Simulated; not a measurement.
**MgZr2: single points about a listed cell**

Aim: see how energy, forces, stress and gap of MgZr2 answer to moves of single atoms, distortions along a subgroup's directions, swapped elements, distortions that keep the symmetry. Nothing is relaxed unless a step says so.

Program: an electronic-structure code. Level of theory: DFT PBEsol, scalar-relativistic, plane waves, PAW. These are calculated values, not measurements.

### 1 Starting point

It takes space group R-3m (No. 166, trigonal). The conventional cell has a = 3.233 Å, b = 3.233 Å, c = 23.330 Å, α = 90.00°, β = 90.00°, γ = 120.00°. Mg (site symmetry -3m) is surrounded by 6 Mg at 3.23 Å and 6 Zr at 3.25 Å. Zr (site symmetry 3m) has 9 Zr at 3.09 to 3.23 Å and 3 Mg at 3.25 Å as nearest neighbours.

As a file:

```xyz
3
Lattice="1.6165 0.9333 7.7765 -1.6165 0.9333 7.7765 0.0000 -1.8666 7.7765" Properties=species:S:1:pos:R:3 pbc="T T T"
Mg    0.0000    0.0000    0.0000
Zr    0.0000    0.0000    5.1191
Zr    0.0000    0.0000   18.2104
```

The structure comes from the Materials Project (structure only).

### 2 A single atom displaced

The change: atom 3 (Zr) moved by 0.09 Å.

input.yaml

```yaml
crystal:
  lattice:
    - [1.6165239216, 0.9333005213, 7.7765134945]
    - [-1.6165239216, 0.9333005213, 7.7765134945]
    - [0.0, -1.8666010425, 7.7765134945]
  atoms:
    - { symbol: Mg, position: [0.0, 0.0, 0.0] }
    - { symbol: Zr, position: [0.21942677, 0.21942677, 0.21942677] }
    - { symbol: Zr, position: [0.7645364598, 0.7798037872, 0.805192713] }
basis:
  ecutwfc: 420
kpoints:
  mp_grid: { grid: [15, 15, 15] }
hamiltonian:
  xc: pbesol
scf:
  occupations: { method: gaussian, width: 0.1 }
output:
  forces: true
  stress: true
  eigenvalues: true
```

The log of the run:

```text
Warning: RAYON_NUM_THREADS=1 ignored (pool sized by the plan → 1); use --threads N
basis.fft_grid_basis auto: the FFT boxes are laid along the combinations [[1, 0, -1], [0, 1, -1], [0, 0, 1]] of the cell's own vectors, 3.233, 3.233 and 7.997 Å long. The dense box has 24×24×54 points. Along the cell's own vectors, as sized, it would have 54×54×54, 5.06 times as many. basis.fft_grid_basis: typed keeps the cell's own vectors: state it where this run's energies or levels are differenced outside the engine with another run's, or held beside a run that keeps those vectors.
Engine: dft, x86_64-unknown-linux-gnu
Pseudopotentials: kind: paw
Pseudopotential: Mg, paw, valence charge 10, recommended cutoff 420 eV (normal), Mg.paw
Pseudopotential: Zr, paw, valence charge 12, recommended cutoff 420 eV (normal), Zr.paw
Functional definition: PBEsol
  exchange = pbesol_x
  correlation = pbesol_c
Crystal: 3 atoms, lattice volume = 70.395 Å³
Basis set: ecut = 420 eV, 1411 PW (Γ), FFT grids on a1−a3, a2−a3, a3, exchange–correlation on 48×48×108 points (8 copies of the dense FFT grid, shifted against one another)
Bands: 21, of which v1, the nominal top of the filled ones, is band 17 counted from 1 (16 counted from 0)
Symmetry: 1 space group operations
Space group: P1 (ITA 1), of the structure as read, at distance tolerance 4.1e-5 Å
k-points: 1688 of 3375 (time reversal used)
Non-local potential: Mg, projectors of the file, l = 0: 3, l = 1: 2, l = 2: 1
Non-local potential: Zr, projectors of the file, l = 0: 3, l = 1: 2, l = 2: 2, l = 3: 2
PAW form: soft (Blöchl's): semilocal exchange-correlation on the pseudo side does not see the compensation charge
PAW frozen core: Mg, regenerated for the run's functional, and the local potential with it (the file was generated under x = pbe(κ = 0.804, μ = 0.2195149727645171), c = pbe(β = 0.06672455060314922))
PAW frozen core: Zr, regenerated for the run's functional, and the local potential with it (the file was generated under x = pbe(κ = 0.804, μ = 0.2195149727645171), c = pbe(β = 0.06672455060314922))
PAW one-centre angular grid: Mg, 110 points (default); XC on 64 Gauss nodes
PAW one-centre angular grid: Zr, 590 points (default); XC on 64 Gauss nodes
Initial density: superposition of atomic densities (neutral atoms: chi_scale 0, normalization atom), corrected by the library's trained network
Initial wavefunctions: pseudopotential atomic-orbital guess
Functional: x = pbesol(κ = 0.804, μ = 0.12345679012345678), c = pbesol(β = 0.046)
SCF iter   1: F=—  HF=-10169.174279 eV  |F-HF|=—  |Δ(HF+E_count)|=         —  Δρ=5.52e-3  dr2=1.71e-2  ethr=1.77e-3  ⟨swp⟩=6.8  Hψ=152655  notcnv=0
preconditioner: auto → Kerker (q_TF=auto, 2.417 Å⁻¹)  [metal: Δε(μ)=0.001 eV  Ē_g=2.964 eV  σ=0.100 eV  W_gap=0.01  n_scr=16 (ndim 8)  ℏωp=14.0 eV  f_vac=0.000  D(μ)=1.91/eV (n_scr^D=4)]
the mixing steps aren't corrected for partly filled atomic shells, since the memory limit or a GPU had no room for it. The iterations and, of several solutions, the one reached can differ
SCF iter   2: F=—  HF=-10169.171052 eV  |F-HF|=—  |Δ(HF+E_count)|=   3.23e-3  Δρ=3.01e-3  dr2=5.92e-3  ethr=5.04e-5  ⟨swp⟩=3.1  Hψ=70538  notcnv=0  defer=208
iter 3 solved again at ethr=7.48e-7 eV; its pass at ethr=1.74e-5 eV (dr2=2.54e-4 eV) is discarded
SCF iter   3: F=—  HF=-10169.169713 eV  |F-HF|=—  |Δ(HF+E_count)|=   1.34e-3  Δρ=4.56e-4  dr2=2.58e-4  ethr=7.48e-7  ⟨swp⟩=4.0  Hψ=157223  notcnv=0  defer=12
SCF iter   4: F=—  HF=-10169.169675 eV  |F-HF|=—  |Δ(HF+E_count)|=   3.82e-5  Δρ=1.85e-4  dr2=7.76e-5  ethr=7.48e-7  ⟨swp⟩=2.6  Hψ=66513  notcnv=0  defer=12
SCF iter   5: F=—  HF=-10169.169673 eV  |F-HF|=—  |Δ(HF+E_count)|=   1.79e-6  Δρ=7.07e-5  dr2=1.44e-5  ethr=2.28e-7  ⟨swp⟩=2.9  Hψ=66658  notcnv=0  defer=10
SCF iter   6: F=—  HF=-10169.169672 eV  |F-HF|=—  |Δ(HF+E_count)|=   1.26e-6  Δρ=1.97e-5  dr2=6.31e-7  ethr=4.25e-8  ⟨swp⟩=3.2  Hψ=71353  notcnv=0  defer=8
```

Run time: 2.5 min. Hardware: 1 thread of an x86-64 CPU, shared host.

The run hit its time limit, so its numbers aren't used.

### 3 A distortion that keeps the symmetry

What differs from the listed cell: strain xx, yy, zz, yz, xz, xy = -0.3, -0.3, -1.8, +0.0, +0.0, +0.0 %; atoms moved by 0.06 Å root mean square, at most 0.07 Å.

input.yaml

```yaml
crystal:
  lattice:
    - [1.6109630793, 0.9300899675, 7.6331145857]
    - [-1.6109630793, 0.9300899675, 7.6331145857]
    - [0.0, -1.8601799349, 7.6331145857]
  atoms:
    - { symbol: Mg, position: [0.0, 0.0, 0.0] }
    - { symbol: Zr, position: [0.222576626, 0.222576626, 0.222576626] }
    - { symbol: Zr, position: [0.777423374, 0.777423374, 0.777423374] }
basis:
  ecutwfc: 420
kpoints:
  mp_grid: { grid: [15, 15, 15] }
hamiltonian:
  xc: pbesol
scf:
  occupations: { method: gaussian, width: 0.1 }
output:
  forces: true
  stress: true
  eigenvalues: true
```

The log of the run, cut to the lines that bear on the results:

```text
Warning: RAYON_NUM_THREADS=1 ignored (pool sized by the plan → 1); use --threads N
[...]
Pseudopotentials: kind: paw
Pseudopotential: Mg, paw, valence charge 10, recommended cutoff 420 eV (normal), Mg.paw
Pseudopotential: Zr, paw, valence charge 12, recommended cutoff 420 eV (normal), Zr.paw
Functional definition: PBEsol
[...]
Crystal: 3 atoms, lattice volume = 68.622 Å³
Basis set: ecut = 420 eV, 1357 PW (Γ), FFT grids on a1−a3, a2−a3, a3, exchange–correlation on 48×48×108 points (8 copies of the dense FFT grid, shifted against one another)
Bands: 21, of which v1, the nominal top of the filled ones, is band 17 counted from 1 (16 counted from 0)
Symmetry: 12 space group operations
Space group: R-3m (ITA 166), of the structure as read, at distance tolerance 4.1e-5 Å
k-points: 344 of 3375
[...]
SCF converged after 7 iterations
Free energy (F): -10169.125174 eV
[...]
E sigma→0 (E₀):  -10169.120847 eV
Entropy (-TS):   -0.008653 eV (-2.884 meV/atom)
Fermi energy:    11.169894 eV
[...]
--- Forces (eV/Å), atoms counted from 1 ---
  atom   1  Mg    -0.00000000    -0.00000000     0.00000000
  atom   2  Zr     0.00000000    -0.00000000    -0.82738870
  atom   3  Zr    -0.00000000     0.00000000     0.82738870
[...]
--- Stress (GPa, compression-positive) ---
       -2.254006       0.000000       0.000000
        0.000000      -2.254006       0.000000
        0.000000       0.000000      -0.771817
  P = ⅓ Tr σ = -1.7599 GPa (-17.599 kbar)
--- Band table (eV; the first three rows and the last of 344) ---
  k-point 0: bands = ["-63.7476", "-37.5734", "-37.4925", "-30.6973", "-30.6973", "-30.6588", "-15.9573", "-15.4329", "-15.2179", "-15.2179", "-15.1442", "-15.1442", "5.0462", "7.6559", "7.9958", "10.6053", "11.7801", "12.1379", "12.1379", "12.3824", "12.3824"]
[...]
```

It took 17 s on 1 thread of an x86-64 CPU, shared host; peak memory 0.65 GiB.

### 4 Strain and moves within the space group

What differs from the listed cell: strain xx, yy, zz, yz, xz, xy = -0.3, -0.3, +2.7, +0.0, +0.0, +0.0 %; atoms moved by 0.15 Å root mean square, at most 0.18 Å.

input.yaml

```yaml
crystal:
  lattice:
    - [1.6124179508, 0.930929938, 7.9900565551]
    - [-1.6124179508, 0.930929938, 7.9900565551]
    - [0.0, -1.8618598759, 7.9900565551]
  atoms:
    - { symbol: Mg, position: [0.0, 0.0, 0.0] }
    - { symbol: Zr, position: [0.2273014099, 0.2273014099, 0.2273014099] }
    - { symbol: Zr, position: [0.7726985901, 0.7726985901, 0.7726985901] }
basis:
  ecutwfc: 420
kpoints:
  mp_grid: { grid: [15, 15, 15] }
hamiltonian:
  xc: pbesol
scf:
  occupations: { method: gaussian, width: 0.1 }
output:
  forces: true
  stress: true
  eigenvalues: true
```

The log of the run, cut to the lines that bear on the results:

```text
Warning: RAYON_NUM_THREADS=1 ignored (pool sized by the plan → 1); use --threads N
[...]
Pseudopotentials: kind: paw
Pseudopotential: Mg, paw, valence charge 10, recommended cutoff 420 eV (normal), Mg.paw
Pseudopotential: Zr, paw, valence charge 12, recommended cutoff 420 eV (normal), Zr.paw
Functional definition: PBEsol
[...]
Crystal: 3 atoms, lattice volume = 71.961 Å³
Basis set: ecut = 420 eV, 1437 PW (Γ), FFT grids on a1−a3, a2−a3, a3, exchange–correlation on 48×48×120 points (8 copies of the dense FFT grid, shifted against one another)
Bands: 21, of which v1, the nominal top of the filled ones, is band 17 counted from 1 (16 counted from 0)
Symmetry: 12 space group operations
Space group: R-3m (ITA 166), of the structure as read, at distance tolerance 4.2e-5 Å
k-points: 344 of 3375
[...]
SCF converged after 6 iterations
Free energy (F): -10168.834576 eV
[...]
E sigma→0 (E₀):  -10168.824826 eV
Entropy (-TS):   -0.019500 eV (-6.500 meV/atom)
Fermi energy:    10.489274 eV
[...]
--- Forces (eV/Å), atoms counted from 1 ---
  atom   1  Mg    -0.00000000     0.00000000    -0.00000000
  atom   2  Zr     0.00000000    -0.00000000    -1.04850445
  atom   3  Zr     0.00000000     0.00000000     1.04850445
[...]
--- Stress (GPa, compression-positive) ---
       -6.882917       0.000000       0.000000
        0.000000      -6.882917       0.000000
        0.000000       0.000000      -3.344953
  P = ⅓ Tr σ = -5.7036 GPa (-57.036 kbar)
--- Band table (eV; the first three rows and the last of 344) ---
  k-point 0: bands = ["-64.4278", "-38.2946", "-38.2674", "-31.3785", "-31.3785", "-31.3366", "-16.5262", "-16.2719", "-15.9357", "-15.9357", "-15.9114", "-15.9114", "4.4883", "6.9459", "7.2987", "10.1326", "10.3808", "11.6493", "11.6493", "11.8189", "11.8189"]
[...]
```

It took 17 s on 1 thread of an x86-64 CPU, shared host; peak memory 0.71 GiB.

### 5 One element swapped: Mg → Zn, probe on a coarse mesh

The change: Zn takes all sites of Mg, and lengths are scaled by 0.977 as a first guess of the size; strain xx, yy, zz, yz, xz, xy = +2.7, +2.7, +2.7, +0.0, +0.0, +0.0 %.

input.yaml

```yaml
crystal:
  lattice:
    - [1.6219085858, 0.9364093586, 7.8024171718]
    - [-1.6219085858, 0.9364093586, 7.8024171718]
    - [0.0, -1.8728187172, 7.8024171718]
  atoms:
    - { symbol: Zn, position: [0.0, 0.0, 0.0] }
    - { symbol: Zr, position: [0.21942677, 0.21942677, 0.21942677] }
    - { symbol: Zr, position: [0.78057323, 0.78057323, 0.78057323] }
basis:
  ecutwfc: 420
kpoints:
  mp_grid: { grid: [6, 6, 6] }
hamiltonian:
  xc: pbesol
scf:
  occupations: { method: gaussian, width: 0.1 }
output:
  forces: true
  stress: true
  eigenvalues: true
```

The log of the run, cut to the lines that bear on the results:

```text
Warning: RAYON_NUM_THREADS=1 ignored (pool sized by the plan → 1); use --threads N
[...]
Pseudopotentials: kind: paw
Pseudopotential: Zn, paw, valence charge 12, recommended cutoff 420 eV (normal), Zn.paw
Pseudopotential: Zr, paw, valence charge 12, recommended cutoff 420 eV (normal), Zr.paw
Functional definition: PBEsol
[...]
Crystal: 3 atoms, lattice volume = 71.100 Å³
Basis set: ecut = 420 eV, 1437 PW (Γ), FFT grids on a1−a3, a2−a3, a3, exchange–correlation on 48×48×108 points (8 copies of the dense FFT grid, shifted against one another)
Bands: 22, of which v1, the nominal top of the filled ones, is band 18 counted from 1 (17 counted from 0)
Symmetry: 12 space group operations
Space group: R-3m (ITA 166), of the structure as read, at distance tolerance 4.1e-5 Å
k-points: 32 of 216
[...]
SCF converged after 7 iterations
Free energy (F): -11537.796184 eV
[...]
E sigma→0 (E₀):  -11537.790364 eV
Entropy (-TS):   -0.011640 eV (-3.880 meV/atom)
Fermi energy:    10.856778 eV
[...]
--- Forces (eV/Å), atoms counted from 1 ---
  atom   1  Zn     0.00000000    -0.00000000    -0.00000000
  atom   2  Zr     0.00000000     0.00000000     0.68641471
  atom   3  Zr     0.00000000    -0.00000000    -0.68641471
[...]
--- Stress (GPa, compression-positive) ---
       -6.989165      -0.000000       0.000000
        0.000000      -6.989165      -0.000000
        0.000000       0.000000     -12.678313
  P = ⅓ Tr σ = -8.8855 GPa (-88.855 kbar)
--- Band table (eV; the first three rows and the last of 32) ---
  k-point 0: bands = ["-38.0636", "-37.9606", "-16.4329", "-15.8308", "-15.7289", "-15.7289", "-15.6320", "-15.6320", "4.0773", "4.2338", "4.2338", "4.3709", "4.3976", "4.3976", "7.3028", "7.3554", "10.0084", "11.6524", "11.6524", "11.7417", "11.9052", "11.9052"]
[...]
```

It took 2.4 s on 1 thread of an x86-64 CPU, shared host; peak memory 0.42 GiB.

### 6 Summary of results

```
step                                     case  energy (meV/atom)  pressure (GPa)  largest force (eV/Å)  gap on the mesh (eV)
   2                  a single atom displaced            timeout                                                            
   3     a distortion that keeps the symmetry               +0.0            -1.8                  0.83                  0.00
   4  strain and moves within the space group              +98.7            -5.7                  1.05                  0.00
```

Energies are counted from step 3, with the smearing taken to zero. A gap of 0.00 means a metal on the mesh.

In words: Among the distorted cells of the listed formula and level the largest force, 1.05 eV/Å, acts on Zr2 in step 4. The distorted cells of the listed formula and level are metallic on the mesh.
